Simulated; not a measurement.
# GaP₂H (triplet): wB97M-V, B2PLYP, RPA-PBE over vertical spin and charge gaps and displaced geometries, cc-pVDZ

Aim: run GaP₂H (triplet) with these functionals over vertical spin and charge gaps and displaced geometries, and hold them against the top wave-function level at the same points.

Program: an electronic-structure code, Gaussian basis. Level of theory: cc-pVDZ, all electrons in the functionals, frozen cores in the correlation of double hybrids and RPA. These are calculated values, not measurements.

Plan: wB97M-V, B2PLYP, RPA-PBE, at charge 0, triplet; charge 0, singlet; charge 0, quintet; charge 1, doublet; charge 1, quartet; displaced geometry v1; displaced geometry v2.

38 further runs of the same task are left out: 10 for a known fault of the program, 15 that didn't finish, 13 set aside as unsound or not needed.

## (1) The system

The geometry is a PBE0/def2-TZVP stationary point (not a proven minimum). No spin-orbit coupling is included. The filled d shell of Ga may be among the frozen orbitals whatever the setting's name suggests; the logs give the count.

4 atoms, charge 0, spin multiplicity 3.

Atoms are counted from 1 here; the program's logs count them from 0.

Bond lengths: Ga1–P2 2.388 Å, Ga1–H4 1.620 Å, P2–P3 1.988 Å. Angles: P2–Ga1–H4 117.9°, Ga1–P2–P3 87.6°.

No dispersion term is added; wB97M-V holds VV10 nonlocal correlation.

The geometry shown and the zero of energy belong to the point charge 0, triplet. The yardstick, UCCSDT(Q), and other wave-function levels (R restricted, U unrestricted, valence and pair active spaces) come from earlier runs.

## (2) wB97M-V, charge 0, triplet

File in.yaml:

```yaml
crystal:
  periodic: [false, false, false]
  atoms:
    - {symbol: Ga, position_ang: [0.000000, -0.179040, 1.166689]}
    - {symbol: P, position_ang: [0.000000, 1.060966, -0.874147]}
    - {symbol: P, position_ang: [0.000000, -0.679126, -1.835334]}
    - {symbol: H, position_ang: [0.000000, 0.651058, 2.557459]}
basis:
  gaussian: {orbitals: cc-pVDZ}
magnetization: {spin_polarized: true, initial_magnetization: 2}
hamiltonian: {xc: {name: wB97M-V}}
output: {forces: true, orbitals: {seedname: orbitals}}
```

The run is started by

```
$ dft run in.yaml --threads 1 --pin off --events-out ev --progress --plain --max-ram 2393MiB
```

What it wrote (excerpt; [...] marks lines left out):

```text
Functional definition: wB97M-V
  name "wB97M-V"
  cite "Mardirossian & Head-Gordon, J. Chem. Phys. 144, 214110 (2016) doi:10.1063/1.4952647"
  cite "Becke, J. Chem. Phys. 107, 8554 (1997) doi:10.1063/1.475007"
  cite "Vydrov & Van Voorhis, J. Chem. Phys. 133, 244103 (2010) doi:10.1063/1.3521275"
  # Of w^i u^j: cxij and so on, Table III.
[...]
  gx(w, u) = 1 - cx + cx01*u + cx10*w
  gss(w, u) = css00 + css04*u^4 + css10*w + css20*w^2 + css43*w^4*u^3
  gos(w, u) = cos00 + cos10*w + (cos20 + cos21*u)*w^2 + (cos60 + cos61*u)*w^6
[...]
      + integral(e_c_pw_mod_opposite_spin*gos(b97_w_opposite, b97_u_opposite)) + vv10(b, c)
752 factors; integrals over basis functions are off by at most 8.1e-4 eV
204 factors; integrals over basis functions are off by at most 5.4e-6 eV
[...]
mean field -70965.07477578 eV, -2607.9183961545 hartree, gradient 2.4e-5 eV, S^2 2.010269; 3 other end points of the search recorded, 0 dependent functions left out
[...]
reference -70965.07481501 eV, -2607.9183975964 hartree; 32, 30 occupied and 36, 38 virtual orbitals, 752 factors
Total energy: -70965.07481501 eV, -2607.9183975964 hartree
Atom 0 at     0.000000    -0.179040     1.166689 Å, force     0.000000     0.007164     0.152451 eV/Å
Atom 1 at     0.000000     1.060966    -0.874147 Å, force    -0.000000     0.276401     0.081068 eV/Å
Atom 2 at     0.000000    -0.679126    -1.835334 Å, force     0.000000    -0.248802    -0.171238 eV/Å
Atom 3 at     0.000000     0.651058     2.557459 Å, force     0.000000    -0.034764    -0.062281 eV/Å
Dipole moment:     0.000000    -0.065782     0.164909 e Å
```

Wall time 30 s (1 thread of Arm Neoverse V2, shared host); peak memory 0.33 GiB.

From the report: ⟨S²⟩ of the determinant 2.010 (pure triplet: 2.00).

## (3) wB97M-V, charge 0, singlet

Edit in.yaml of step 2 so:

```diff
@@ -9,4 +9,4 @@
   gaussian: {orbitals: cc-pVDZ}
-magnetization: {spin_polarized: true, initial_magnetization: 2}
+magnetization: {spin_polarized: true, initial_magnetization: 0}
 hamiltonian: {xc: {name: wB97M-V}}
-output: {forces: true, orbitals: {seedname: orbitals}}
+output: {orbitals: {seedname: orbitals}}
```

The command is unchanged.

What it wrote (excerpt; [...] marks lines left out):

```text
Functional definition: wB97M-V
  name "wB97M-V"
  cite "Mardirossian & Head-Gordon, J. Chem. Phys. 144, 214110 (2016) doi:10.1063/1.4952647"
  cite "Becke, J. Chem. Phys. 107, 8554 (1997) doi:10.1063/1.475007"
  cite "Vydrov & Van Voorhis, J. Chem. Phys. 133, 244103 (2010) doi:10.1063/1.3521275"
  # Of w^i u^j: cxij and so on, Table III.
[...]
  gx(w, u) = 1 - cx + cx01*u + cx10*w
  gss(w, u) = css00 + css04*u^4 + css10*w + css20*w^2 + css43*w^4*u^3
  gos(w, u) = cos00 + cos10*w + (cos20 + cos21*u)*w^2 + (cos60 + cos61*u)*w^6
[...]
      + integral(e_c_pw_mod_opposite_spin*gos(b97_w_opposite, b97_u_opposite)) + vv10(b, c)
752 factors; integrals over basis functions are off by at most 8.1e-4 eV
204 factors; integrals over basis functions are off by at most 5.4e-6 eV
[...]
mean field -70964.98529743 eV, -2607.9151078859 hartree, gradient 2.1e-5 eV, S^2 1.012272; 7 other end points of the search recorded, 0 dependent functions left out
reference -70964.98533665 eV, -2607.9151093271 hartree; 31, 31 occupied and 37, 37 virtual orbitals, 752 factors
Total energy: -70964.98533665 eV, -2607.9151093271 hartree
```

Wall time 86 s (1 thread of Arm Neoverse V2, shared host); peak memory 0.35 GiB.

From the report: ⟨S²⟩ of the determinant 1.012 (pure singlet: 0.00). The determinant is far from a pure spin state, so its energy mixes those of several spin states (harmless only where they are near-degenerate, as at dissociation).

From charge 0, triplet: +2.1 kcal/mol.

## (4) wB97M-V, charge 0, quintet

Edit in.yaml of step 3 so:

```diff
@@ -9,4 +9,4 @@
   gaussian: {orbitals: cc-pVDZ}
-magnetization: {spin_polarized: true, initial_magnetization: 0}
+magnetization: {spin_polarized: true, initial_magnetization: 4}
 hamiltonian: {xc: {name: wB97M-V}}
-output: {orbitals: {seedname: orbitals}}
+output: {forces: true, orbitals: {seedname: orbitals}}
```

The command is unchanged.

What it wrote (excerpt; [...] marks lines left out):

```text
Functional definition: wB97M-V
  name "wB97M-V"
  cite "Mardirossian & Head-Gordon, J. Chem. Phys. 144, 214110 (2016) doi:10.1063/1.4952647"
  cite "Becke, J. Chem. Phys. 107, 8554 (1997) doi:10.1063/1.475007"
  cite "Vydrov & Van Voorhis, J. Chem. Phys. 133, 244103 (2010) doi:10.1063/1.3521275"
  # Of w^i u^j: cxij and so on, Table III.
[...]
  gx(w, u) = 1 - cx + cx01*u + cx10*w
  gss(w, u) = css00 + css04*u^4 + css10*w + css20*w^2 + css43*w^4*u^3
  gos(w, u) = cos00 + cos10*w + (cos20 + cos21*u)*w^2 + (cos60 + cos61*u)*w^6
[...]
      + integral(e_c_pw_mod_opposite_spin*gos(b97_w_opposite, b97_u_opposite)) + vv10(b, c)
752 factors; integrals over basis functions are off by at most 8.1e-4 eV
204 factors; integrals over basis functions are off by at most 5.4e-6 eV
[...]
mean field -70962.61784219 eV, -2607.8281055106 hartree, gradient 7.3e-6 eV, S^2 6.008598; 3 other end points of the search recorded, 0 dependent functions left out
[...]
reference -70962.61788105 eV, -2607.8281069388 hartree; 33, 29 occupied and 35, 39 virtual orbitals, 752 factors
Total energy: -70962.61788105 eV, -2607.8281069388 hartree
Atom 0 at     0.000000    -0.179040     1.166689 Å, force     0.000000     0.296429     0.481760 eV/Å
Atom 1 at     0.000000     1.060966    -0.874147 Å, force    -0.000000     4.511839     2.755252 eV/Å
Atom 2 at     0.000000    -0.679126    -1.835334 Å, force     0.000000    -4.745092    -3.172192 eV/Å
Atom 3 at     0.000000     0.651058     2.557459 Å, force     0.000000    -0.063176    -0.064820 eV/Å
Dipole moment:     0.000000     0.002468     0.228776 e Å
```

Run time: 66 s. Hardware: 1 thread of Arm Neoverse V2, shared host; peak memory 0.35 GiB.

From the report: ⟨S²⟩ of the determinant 6.009 (pure quintet: 6.00).

From charge 0, triplet: +56.7 kcal/mol.

## (5) wB97M-V, charge 1, doublet

Edit in.yaml of step 4 so:

```diff
@@ -9,4 +9,5 @@
   gaussian: {orbitals: cc-pVDZ}
-magnetization: {spin_polarized: true, initial_magnetization: 4}
+total_charge: 1
+magnetization: {spin_polarized: true, initial_magnetization: 1}
 hamiltonian: {xc: {name: wB97M-V}}
-output: {forces: true, orbitals: {seedname: orbitals}}
+output: {orbitals: {seedname: orbitals}}
```

Launched as before.

What it wrote (excerpt; [...] marks lines left out):

```text
Functional definition: wB97M-V
  name "wB97M-V"
  cite "Mardirossian & Head-Gordon, J. Chem. Phys. 144, 214110 (2016) doi:10.1063/1.4952647"
  cite "Becke, J. Chem. Phys. 107, 8554 (1997) doi:10.1063/1.475007"
  cite "Vydrov & Van Voorhis, J. Chem. Phys. 133, 244103 (2010) doi:10.1063/1.3521275"
  # Of w^i u^j: cxij and so on, Table III.
[...]
  gx(w, u) = 1 - cx + cx01*u + cx10*w
  gss(w, u) = css00 + css04*u^4 + css10*w + css20*w^2 + css43*w^4*u^3
  gos(w, u) = cos00 + cos10*w + (cos20 + cos21*u)*w^2 + (cos60 + cos61*u)*w^6
[...]
      + integral(e_c_pw_mod_opposite_spin*gos(b97_w_opposite, b97_u_opposite)) + vv10(b, c)
752 factors; integrals over basis functions are off by at most 8.1e-4 eV
204 factors; integrals over basis functions are off by at most 5.4e-6 eV
[...]
mean field -70957.61053127 eV, -2607.6440902284 hartree, gradient 1.3e-5 eV, S^2 0.764163; 5 other end points of the search recorded, 0 dependent functions left out
reference -70957.61057161 eV, -2607.6440917107 hartree; 31, 30 occupied and 37, 38 virtual orbitals, 752 factors
Total energy: -70957.61057161 eV, -2607.6440917107 hartree
```

Run time: 42 s. Hardware: 1 thread of Arm Neoverse V2, shared host; peak memory 0.34 GiB.

From the report: ⟨S²⟩ of the determinant 0.764 (pure doublet: 0.75).

From charge 0, triplet: +172.1 kcal/mol.

## (6) wB97M-V, charge 1, quartet

Edit in.yaml of step 5 so:

```diff
@@ -10,4 +10,4 @@
 total_charge: 1
-magnetization: {spin_polarized: true, initial_magnetization: 1}
+magnetization: {spin_polarized: true, initial_magnetization: 3}
 hamiltonian: {xc: {name: wB97M-V}}
-output: {orbitals: {seedname: orbitals}}
+output: {forces: true, orbitals: {seedname: orbitals}}
```

Launched as before.

What it wrote (excerpt; [...] marks lines left out):

```text
Functional definition: wB97M-V
  name "wB97M-V"
  cite "Mardirossian & Head-Gordon, J. Chem. Phys. 144, 214110 (2016) doi:10.1063/1.4952647"
  cite "Becke, J. Chem. Phys. 107, 8554 (1997) doi:10.1063/1.475007"
  cite "Vydrov & Van Voorhis, J. Chem. Phys. 133, 244103 (2010) doi:10.1063/1.3521275"
  # Of w^i u^j: cxij and so on, Table III.
[...]
  gx(w, u) = 1 - cx + cx01*u + cx10*w
  gss(w, u) = css00 + css04*u^4 + css10*w + css20*w^2 + css43*w^4*u^3
  gos(w, u) = cos00 + cos10*w + (cos20 + cos21*u)*w^2 + (cos60 + cos61*u)*w^6
[...]
      + integral(e_c_pw_mod_opposite_spin*gos(b97_w_opposite, b97_u_opposite)) + vv10(b, c)
752 factors; integrals over basis functions are off by at most 8.1e-4 eV
204 factors; integrals over basis functions are off by at most 5.4e-6 eV
[...]
mean field -70955.30226602 eV, -2607.5592630448 hartree, gradient 3.6e-6 eV, S^2 3.759602; 9 other end points of the search recorded, 0 dependent functions left out
[...]
reference -70955.30230638 eV, -2607.5592645280 hartree; 32, 29 occupied and 36, 39 virtual orbitals, 752 factors
WARN: the results are in doubt because the forces break the atoms' symmetry
Total energy: -70955.30230638 eV, -2607.5592645280 hartree
Atom 0 at     0.000000    -0.179040     1.166689 Å, force    -0.013787    -0.598894     1.944236 eV/Å
Atom 1 at     0.000000     1.060966    -0.874147 Å, force    -0.003891     3.114289     0.227590 eV/Å
Atom 2 at     0.000000    -0.679126    -1.835334 Å, force     0.007404    -2.454514    -1.840873 eV/Å
Atom 3 at     0.000000     0.651058     2.557459 Å, force     0.010274    -0.060881    -0.330953 eV/Å
Dipole moment:     0.028870     0.024823    -0.391717 e Å
In doubt: the forces break the atoms' symmetry
```

Run time: 97 s. Hardware: 1 thread of Arm Neoverse V2, shared host; peak memory 0.38 GiB.

From the report: ⟨S²⟩ of the determinant 3.760 (pure quartet: 3.75). Mind the lines of doubt at the end of the log.

From charge 0, triplet: +225.4 kcal/mol.

## (7) wB97M-V, displaced geometry v1

File in.yaml:

```yaml
crystal:
  periodic: [false, false, false]
  atoms:
    - {symbol: Ga, position_ang: [-0.010385, -0.185200, 1.182026]}
    - {symbol: P, position_ang: [-0.011219, 1.038663, -0.869963]}
    - {symbol: P, position_ang: [0.036745, -0.642119, -1.873763]}
    - {symbol: H, position_ang: [-0.066031, 0.625251, 2.548833]}
basis:
  gaussian: {orbitals: cc-pVDZ}
magnetization: {spin_polarized: true, initial_magnetization: 2}
hamiltonian: {xc: {name: wB97M-V}}
output: {orbitals: {seedname: orbitals}}
```

The command is unchanged.

What it wrote (excerpt; [...] marks lines left out):

```text
Functional definition: wB97M-V
  name "wB97M-V"
  cite "Mardirossian & Head-Gordon, J. Chem. Phys. 144, 214110 (2016) doi:10.1063/1.4952647"
  cite "Becke, J. Chem. Phys. 107, 8554 (1997) doi:10.1063/1.475007"
  cite "Vydrov & Van Voorhis, J. Chem. Phys. 133, 244103 (2010) doi:10.1063/1.3521275"
  # Of w^i u^j: cxij and so on, Table III.
[...]
  gx(w, u) = 1 - cx + cx01*u + cx10*w
  gss(w, u) = css00 + css04*u^4 + css10*w + css20*w^2 + css43*w^4*u^3
  gos(w, u) = cos00 + cos10*w + (cos20 + cos21*u)*w^2 + (cos60 + cos61*u)*w^6
[...]
      + integral(e_c_pw_mod_opposite_spin*gos(b97_w_opposite, b97_u_opposite)) + vv10(b, c)
752 factors; integrals over basis functions are off by at most 8.6e-4 eV
204 factors; integrals over basis functions are off by at most 7.2e-6 eV
[...]
mean field -70965.05097456 eV, -2607.9175214760 hartree, gradient 3.5e-5 eV, S^2 2.009277; 2 other end points of the search recorded, 0 dependent functions left out
reference -70965.05101384 eV, -2607.9175229195 hartree; 32, 30 occupied and 36, 38 virtual orbitals, 752 factors
Total energy: -70965.05101384 eV, -2607.9175229195 hartree
```

Wall time 29 s (1 thread of Arm Neoverse V2, shared host); peak memory 0.33 GiB.

From the report: ⟨S²⟩ of the determinant 2.009 (pure triplet: 2.00).

From charge 0, triplet: +0.5 kcal/mol.

## (8) wB97M-V, displaced geometry v2

File in.yaml:

```yaml
crystal:
  periodic: [false, false, false]
  atoms:
    - {symbol: Ga, position_ang: [0.059132, -0.174778, 1.163021]}
    - {symbol: P, position_ang: [-0.105742, 1.073602, -0.866221]}
    - {symbol: P, position_ang: [-0.029122, -0.698914, -1.835588]}
    - {symbol: H, position_ang: [0.053987, 0.576000, 2.575419]}
basis:
  gaussian: {orbitals: cc-pVDZ}
magnetization: {spin_polarized: true, initial_magnetization: 2}
hamiltonian: {xc: {name: wB97M-V}}
output: {orbitals: {seedname: orbitals}}
```

Launched as before.

What it wrote (excerpt; [...] marks lines left out):

```text
Functional definition: wB97M-V
  name "wB97M-V"
  cite "Mardirossian & Head-Gordon, J. Chem. Phys. 144, 214110 (2016) doi:10.1063/1.4952647"
  cite "Becke, J. Chem. Phys. 107, 8554 (1997) doi:10.1063/1.475007"
  cite "Vydrov & Van Voorhis, J. Chem. Phys. 133, 244103 (2010) doi:10.1063/1.3521275"
  # Of w^i u^j: cxij and so on, Table III.
[...]
  gx(w, u) = 1 - cx + cx01*u + cx10*w
  gss(w, u) = css00 + css04*u^4 + css10*w + css20*w^2 + css43*w^4*u^3
  gos(w, u) = cos00 + cos10*w + (cos20 + cos21*u)*w^2 + (cos60 + cos61*u)*w^6
[...]
      + integral(e_c_pw_mod_opposite_spin*gos(b97_w_opposite, b97_u_opposite)) + vv10(b, c)
752 factors; integrals over basis functions are off by at most 8.7e-4 eV
204 factors; integrals over basis functions are off by at most 6.1e-6 eV
[...]
mean field -70965.06565746 eV, -2607.9180610624 hartree, gradient 4.5e-5 eV, S^2 2.011299; 6 other end points of the search recorded, 0 dependent functions left out
reference -70965.06569681 eV, -2607.9180625087 hartree; 32, 30 occupied and 36, 38 virtual orbitals, 752 factors
Total energy: -70965.06569681 eV, -2607.9180625087 hartree
```

Wall time 32 s (1 thread of Arm Neoverse V2, shared host); peak memory 0.33 GiB.

From the report: ⟨S²⟩ of the determinant 2.011 (pure triplet: 2.00).

From charge 0, triplet: +0.2 kcal/mol.

## (9) B2PLYP, charge 0, triplet

File in.yaml:

```yaml
crystal:
  periodic: [false, false, false]
  atoms:
    - {symbol: Ga, position_ang: [0.000000, -0.179040, 1.166689]}
    - {symbol: P, position_ang: [0.000000, 1.060966, -0.874147]}
    - {symbol: P, position_ang: [0.000000, -0.679126, -1.835334]}
    - {symbol: H, position_ang: [0.000000, 0.651058, 2.557459]}
basis:
  gaussian: {orbitals: cc-pVDZ}
magnetization: {spin_polarized: true, initial_magnetization: 2}
hamiltonian: {xc: {name: B2PLYP}}
correlation: {electrons: outside_noble_gas}
```

Same command.

What it wrote (excerpt; [...] marks lines left out):

```text
Functional definition: B2PLYP
  name "B2PLYP"
  cite "Grimme, J. Chem. Phys. 124, 034108 (2006) doi:10.1063/1.2148954"
  cite "Becke, Phys. Rev. A 38, 3098 (1988) doi:10.1103/PhysRevA.38.3098"
  cite "Lee, Yang & Parr, Phys. Rev. B 37, 785 (1988) doi:10.1103/PhysRevB.37.785"
[...]
752 factors; integrals over basis functions are off by at most 8.1e-4 eV
[...]
mean field -70948.04763166 eV, -2607.2926601497 hartree, gradient 8.3e-6 eV, S^2 2.038681; 4 other end points of the search recorded, 0 dependent functions left out
24 core orbitals not correlated: weight in the atoms' cores, before any rotation towards them, 0.997 or more for the frozen orbitals, at most 0.002 for the correlated occupied ones
reference -70948.04778305 eV, -2607.2926657130 hartree; 8, 6 occupied and 36, 38 virtual orbitals, 752 factors
second order -9.16078951 eV of doubles, -0.00000000 eV of singles
Total energy: -70950.52119622 eV, -2607.3835619704 hartree
```

Run time: 8.5 s. Hardware: 1 thread of Arm Neoverse V2, shared host.

From the report: ⟨S²⟩ of the determinant 2.039 (pure triplet: 2.00).

## (10) B2PLYP, charge 0, singlet

Edit in.yaml of step 9 so:

```diff
@@ -9,3 +9,3 @@
   gaussian: {orbitals: cc-pVDZ}
-magnetization: {spin_polarized: true, initial_magnetization: 2}
+magnetization: {spin_polarized: true, initial_magnetization: 0}
 hamiltonian: {xc: {name: B2PLYP}}
```

Launched as before.

What it wrote (excerpt; [...] marks lines left out):

```text
Functional definition: B2PLYP
  name "B2PLYP"
  cite "Grimme, J. Chem. Phys. 124, 034108 (2006) doi:10.1063/1.2148954"
  cite "Becke, Phys. Rev. A 38, 3098 (1988) doi:10.1103/PhysRevA.38.3098"
  cite "Lee, Yang & Parr, Phys. Rev. B 37, 785 (1988) doi:10.1103/PhysRevB.37.785"
[...]
752 factors; integrals over basis functions are off by at most 8.1e-4 eV
[...]
mean field -70947.94392943 eV, -2607.2888491631 hartree, gradient 2.7e-6 eV, S^2 1.065330; 10 other end points of the search recorded, 0 dependent functions left out
24 core orbitals not correlated: weight in the atoms' cores, before any rotation towards them, 0.998 or more for the frozen orbitals, at most 0.002 for the correlated occupied ones
reference -70947.94408127 eV, -2607.2888547428 hartree; 7, 7 occupied and 37, 37 virtual orbitals, 752 factors
second order -9.08457609 eV of doubles, -0.00000000 eV of singles
Total energy: -70950.39691681 eV, -2607.3789947864 hartree
```

It took 25 s on 1 thread of Arm Neoverse V2, shared host.

From the report: ⟨S²⟩ of the determinant 1.065 (pure singlet: 0.00). The determinant is far from a pure spin state, so its energy mixes those of several spin states (harmless only where they are near-degenerate, as at dissociation).

From charge 0, triplet: +2.9 kcal/mol.

## (11) B2PLYP, charge 0, quintet

Edit in.yaml of step 10 so:

```diff
@@ -9,3 +9,3 @@
   gaussian: {orbitals: cc-pVDZ}
-magnetization: {spin_polarized: true, initial_magnetization: 0}
+magnetization: {spin_polarized: true, initial_magnetization: 4}
 hamiltonian: {xc: {name: B2PLYP}}
```

The command is unchanged.

What it wrote (excerpt; [...] marks lines left out):

```text
Functional definition: B2PLYP
  name "B2PLYP"
  cite "Grimme, J. Chem. Phys. 124, 034108 (2006) doi:10.1063/1.2148954"
  cite "Becke, Phys. Rev. A 38, 3098 (1988) doi:10.1103/PhysRevA.38.3098"
  cite "Lee, Yang & Parr, Phys. Rev. B 37, 785 (1988) doi:10.1103/PhysRevB.37.785"
[...]
752 factors; integrals over basis functions are off by at most 8.1e-4 eV
[...]
mean field -70946.04102499 eV, -2607.2189187148 hartree, gradient 2.4e-6 eV, S^2 6.022487; 5 other end points of the search recorded, 0 dependent functions left out
24 core orbitals not correlated: weight in the atoms' cores, before any rotation towards them, 0.997 or more for the frozen orbitals, at most 0.003 for the correlated occupied ones
reference -70946.04117695 eV, -2607.2189242989 hartree; 9, 5 occupied and 35, 39 virtual orbitals, 752 factors
second order -7.57230663 eV of doubles, -0.00000000 eV of singles
Total energy: -70948.08569974 eV, -2607.2940591256 hartree
```

Wall time 13 s (1 thread of Arm Neoverse V2, shared host).

From the report: ⟨S²⟩ of the determinant 6.022 (pure quintet: 6.00).

From charge 0, triplet: +56.2 kcal/mol.

## (12) B2PLYP, charge 1, doublet

Edit in.yaml of step 11 so:

```diff
@@ -9,3 +9,4 @@
   gaussian: {orbitals: cc-pVDZ}
-magnetization: {spin_polarized: true, initial_magnetization: 4}
+total_charge: 1
+magnetization: {spin_polarized: true, initial_magnetization: 1}
 hamiltonian: {xc: {name: B2PLYP}}
```

Launched as before.

What it wrote (excerpt; [...] marks lines left out):

```text
Functional definition: B2PLYP
  name "B2PLYP"
  cite "Grimme, J. Chem. Phys. 124, 034108 (2006) doi:10.1063/1.2148954"
  cite "Becke, Phys. Rev. A 38, 3098 (1988) doi:10.1103/PhysRevA.38.3098"
  cite "Lee, Yang & Parr, Phys. Rev. B 37, 785 (1988) doi:10.1103/PhysRevB.37.785"
[...]
752 factors; integrals over basis functions are off by at most 8.1e-4 eV
[...]
mean field -70940.58135232 eV, -2607.0182794447 hartree, gradient 4.5e-6 eV, S^2 0.962753; 7 other end points of the search recorded, 0 dependent functions left out
24 core orbitals not correlated: weight in the atoms' cores, before any rotation towards them, 0.998 or more for the frozen orbitals, at most 0.003 for the correlated occupied ones
reference -70940.58149944 eV, -2607.0182848511 hartree; 7, 6 occupied and 37, 38 virtual orbitals, 752 factors
second order -9.06233931 eV of doubles, -0.00000000 eV of singles
Total energy: -70943.02833105 eV, -2607.1082042544 hartree
```

Run time: 20 s. Hardware: 1 thread of Arm Neoverse V2, shared host.

From the report: ⟨S²⟩ of the determinant 0.963 (pure doublet: 0.75).

From charge 0, triplet: +172.8 kcal/mol.

(Continued in part 2 of 2.)
